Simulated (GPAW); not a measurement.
Runs of GPAW 26.7.0 on TeAs2. Symmetry: I4_1/amd, No. 141, tetragonal system. Conventional cell: a = 7.113 Å, b = 7.113 Å, c = 5.881 Å, α = 90.00°, β = 90.00°, γ = 90.00°. Te (site symmetry -4m2) is surrounded by 4 As at 2.83 Å. As (site symmetry 2/m) has 2 Te at 2.83 Å and 4 As at 2.91 Å as nearest neighbours. The cell comes from a database or a generator and needn't be the stable form of this composition.

| level | gap on the mesh (eV) | pressure (GPa) | relaxed volume (Å³/atom) |
| --- | --- | --- | --- |
| PBEsol+D3 | none | 0.0 | 22.58 |
| PBEsol+D3(BJ)+ATM | none | 0.0 | (b) |
| PBEsol | none | 0.0 | 22.91 |
| PBEsol+D3(BJ) | none | 0.0 | 21.87 |
| PBEsol+D4 | none | 0.0 | (a) |

Alike in all rows: task relaxation of cell and atoms; potentials or basis PAW data sets generated in the run's folder for this functional, pw; no spin polarisation; cell relaxed; k mesh 4 × 4 × 4; cutoff (eV) 600; smearing fermi-dirac 0.05 eV.

Task: Estimate the missing entries.

Result: (a) 22.23; (b) 22.02.

Caveats: the real-space grid changes only in steps as the cell moves; pairwise dispersion overbinds metals, which lowers pressure and volume (some runs).

A k mesh can miss the band edges, and the runs leave out spin-orbit coupling on As, Te.

A gap of «none» marks a metal or a gap under the smearing width.

Timing: 5 timed runs behind this (inputs of 6 atoms) needed 2.7 to 5.8 min of wall time each (median 3.5 min), on one thread of Intel Xeon Platinum 8488C (Sapphire Rapids). Of these: PBEsol+D3(BJ) cell relaxation, 3 min; PBEsol+D3 cell relaxation, 3.5 min; PBEsol cell relaxation, 3.5 min; PBEsol+D4 cell relaxation, 5.8 min. Each time covers all that its run computed. The hosts were shared, so the times are rough.
